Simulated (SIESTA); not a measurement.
**CaS (Oldhamite) under changes of volume**

One of the cells (22.979 Å³/atom); the others are scaled copies at fixed shape and fractional positions:

```xyz
2
Lattice="0.0000 2.8430 2.8430 2.8430 0.0000 2.8430 2.8430 2.8430 0.0000" Properties=species:S:1:pos:R:3 pbc="T T T"
Ca    0.0000    0.0000    0.0000
S     2.8430    2.8430    2.8430
```

- Program: SIESTA 5.4.2
- Functional: PBEsol
- Potentials or basis: PseudoDojo 0.4 standard (PBEsol files)
- Basis: DZP (energy shift 0.003 Ry; two zetas on semicore shells; d shell added on Ca)
- Grid cutoff: 800 Ry
- Energy shift: 0.003 Ry
- k mesh: 8 × 8 × 8
- Occupations: fermi-dirac, width 0.05 eV
- Spin: no spin polarisation

| volume (Å³/atom) | energy over the lowest point (meV/atom) | pressure (GPa) | gap on the mesh (eV) |
| --- | --- | --- | --- |
| 21.600 | 5.02 | 2.3 | 2.07 |
| 22.060 | ? | ? | ? |
| 22.519 | 0.00 | -0.4 | 2.20 |
| 22.979 | 2.90 | -1.6 | 2.26 |
| 23.439 | 8.92 | -2.6 | 2.31 |
| 23.898 | 17.71 | -3.5 | 2.36 |
| 24.358 | 29.02 | -4.4 | 2.41 |

Q: What does the run at 22.060 Å³/atom give?

A: Energy over the lowest point 0.55 meV/atom; pressure 0.9 GPa; gap on the mesh 2.14 eV.

Worked out: A Birch-Murnaghan fit of order 3 (a polynomial in V^(-2/3)) to the other rows has its minimum at 22.36 Å³/atom with B0 = V·E''(V) = 61 GPa and B' = 4.3. It gives 0.57 meV/atom at 22.060 Å³/atom, against the run's 0.55, and -dE/dV = 0.8 GPa, against 0.9. A straight line through the other rows of the gap, of slope 2.81 eV per unit of ln V, gives 2.14 eV, against the run's 2.14.

Energies are extrapolated to zero smearing.

Caveats: the basis of atomic orbitals isn't converged, which shifts pressures, moduli and gaps.

A mesh can miss the band edges.

Timing: 7 timed runs behind this (PBEsol single point; inputs of 2 atoms) needed 36 to 45 s of wall time each (median 39 s), on one thread of Arm Neoverse V1. Launch command: `siesta CaS.fdf > CaS.out 2>&1`. The hosts were shared, so the times are rough.
